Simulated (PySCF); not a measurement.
# CaF (SMILES [F][Ca]): UBLYP/def2-TZVPP

Aim: the vertical ionisation energy of CaF at UBLYP/def2-TZVPP, from 2 runs. 

The results are computed with PySCF 2.14.0.

8 further runs of the same task are left out: 1 that didn't finish, 7 set aside as unsound or not needed.

### Step 1. The molecule

CaF has 2 atoms, charge 0, and is taken as a doublet. As SMILES, `[F][Ca]`. Geometry: relaxed at PBE0-D4/def2-TZVP.

Bond lengths: F1–Ca2 1.950 Å.

### Step 2. The energy at UBLYP/def2-TZVPP

Contents of mol.xyz:

```xyz
2
CaF
F      0.000000     0.000000    -0.048360
Ca     0.000000     0.000000     1.901310
```

Contents of run.py:

```python
from pyscf import gto, dft

molecule = gto.M(
    atom='mol.xyz',
    max_memory=1860,
    basis='def2-tzvpp',
    spin=1,
    verbose=4,
)

mf = dft.UKS(molecule, xc='blyp')
mf.grids.level = 5
mf.conv_tol = 1e-10
mf.kernel()
if not mf.converged:
    mf = mf.newton().run(mf.mo_coeff, mf.mo_occ)

etot = mf.e_tot
print('E = %.10f Eh' % etot)
```

Command:

```
$ OMP_NUM_THREADS=1 python run.py
```

Log:

```text
PySCF version 2.14.0

[INPUT] num. atoms = 2
[INPUT] num. electrons = 29
[INPUT] charge = 0
[INPUT] spin (= nelec alpha-beta = 2S) = 1
[INPUT] symmetry False subgroup None
[INPUT] Mole.unit = angstrom
[INPUT] Symbol           X                Y                Z      unit          X                Y                Z       unit  Magmom
[INPUT]  1 F      0.000000000000   0.000000000000  -0.048360000000 AA    0.000000000000   0.000000000000  -0.091387155384 Bohr   0.0
[INPUT]  2 Ca     0.000000000000   0.000000000000   1.901310000000 AA    0.000000000000   0.000000000000   3.592955177897 Bohr   0.0

nuclear repulsion = 48.8553949979227
number of shells = 25
number of NR pGTOs = 119
number of NR cGTOs = 67
basis = def2-tzvpp
ecp = {}

******** <class 'pyscf.dft.uks.UKS'> ********
method = UKS
initial guess = minao
damping factor = 0
level_shift factor = 0
DIIS = <class 'pyscf.scf.diis.CDIIS'>
diis_start_cycle = 1
diis_space = 8
diis_damp = 0
SCF conv_tol = 1e-10
SCF conv_tol_grad = None
SCF max_cycles = 50
direct_scf = True
direct_scf_tol = 1e-13
number electrons alpha = 15  beta = 14
XC library pyscf.dft.libxc version 7.0.0
    S. Lehtola, C. Steigemann, M. J.T. Oliveira, and M. A.L. Marques.,  SoftwareX 7, 1–5 (2018)
XC functionals = blyp
    A. D. Becke.,  Phys. Rev. A 38, 3098 (1988)
    C. Lee, W. Yang, and R. G. Parr.,  Phys. Rev. B 37, 785 (1988)
    B. Miehlich, A. Savin, H. Stoll, and H. Preuss.,  Chem. Phys. Lett. 157, 200 (1989)
radial grids:
    Treutler-Ahlrichs [JCP 102, 346 (1995); DOI:10.1063/1.469408] (M4) radial grids

becke partition: Becke, JCP 88, 2547 (1988); DOI:10.1063/1.454033
pruning grids: <function nwchem_prune>
grids dens level: 5
symmetrized grids: False
atomic radii adjust function: <function treutler_atomic_radii_adjust>
small_rho_cutoff = 0
Set gradient conv threshold to 1e-05
tot grids = 88616
init E= -777.417300088455
[... the frontier-level lines of each cycle are left out ...]

cycle= 1 E= -777.401672633095  delta_E= 0.0156  |g|= 0.599  |ddm|= 1.05
cycle= 2 E= -770.366951665025  delta_E= 7.03  |g|= 3.63  |ddm|= 1.85
cycle= 3 E= -777.504928596547  delta_E= -7.14  |g|= 0.337  |ddm|= 1.72
cycle= 4 E= -777.530197501908  delta_E= -0.0253  |g|= 0.104  |ddm|= 0.252
cycle= 5 E= -777.534356254886  delta_E= -0.00416  |g|= 0.0444  |ddm|= 0.0736
cycle= 6 E= -777.535064198892  delta_E= -0.000708  |g|= 0.0079  |ddm|= 0.0213
cycle= 7 E= -777.535084420225  delta_E= -2.02e-05  |g|= 0.00136  |ddm|= 0.00496
cycle= 8 E= -777.535085167487  delta_E= -7.47e-07  |g|= 0.00015  |ddm|= 0.00148
cycle= 9 E= -777.535085175966  delta_E= -8.48e-09  |g|= 3.33e-05  |ddm|= 0.000136
cycle= 10 E= -777.535085176359  delta_E= -3.93e-10  |g|= 3.2e-06  |ddm|= 2.71e-05
cycle= 11 E= -777.535085176364  delta_E= -5e-12  |g|= 1.09e-06  |ddm|= 5.56e-06
Extra cycle  E= -777.535085176363  delta_E= 1.36e-12  |g|= 3.21e-06  |ddm|= 2.3e-06
converged SCF energy = -777.535085176363  <S^2> = 0.75007717  2S+1 = 2.0000772
E = -777.5350851764 Eh
```

Wall time 7.8 s (1 thread of Arm Neoverse V1, shared host); peak memory 0.33 GiB.

### Step 3. The singlet cation, same level

Contents of input.py:

```python
from pyscf import gto, dft

mol = gto.M(
    atom=[
    ('F', (0.000000, -0.000000, -0.048360)),
    ('Ca', (-0.000000, 0.000000, 1.901310)),
],
    max_memory=1860,
    charge=1,
    basis='def2-tzvpp',
    verbose=3,
)

mf = dft.RKS(mol)
mf.xc = 'blyp'
mf.conv_tol = 1e-10
mf.grids.level = 5
mf.kernel()
if not mf.converged:
    mf = mf.newton().run(mf.mo_coeff, mf.mo_occ)

etot = mf.e_tot
print(f'total energy: {etot:.8f} hartree')
```

Command:

```
$ OMP_NUM_THREADS=1 python input.py
```

Log:

```text
converged SCF energy = -777.319884899228
total energy: -777.31988490 hartree
```

Wall time 4.5 s (1 thread of Arm Neoverse V1, shared host); peak memory 0.31 GiB.

### Step 4. What came out

At UBLYP/def2-TZVPP:

| quantity | value |
| --- | --- |
| doublet CaF: total energy | -777.53509 Eh |
| doublet CaF: dipole moment | 3.13 D |
| doublet CaF: HOMO energy (highest over α and β) | -3.45 eV |
| doublet CaF: LUMO energy (lowest over α and β) | -2.67 eV |
| doublet CaF: ⟨S²⟩ | 0.750 |
| singlet cation: total energy | -777.31988 Eh |
| singlet cation: HOMO energy | -12.97 eV |
| singlet cation: LUMO energy | -8.21 eV |
| singlet cation: HOMO–LUMO gap | 4.76 eV |
| vertical ionisation energy (to the singlet cation) | 5.856 eV |

In words: The vertical ionisation energy comes to 5.86 eV (135 kcal/mol). 
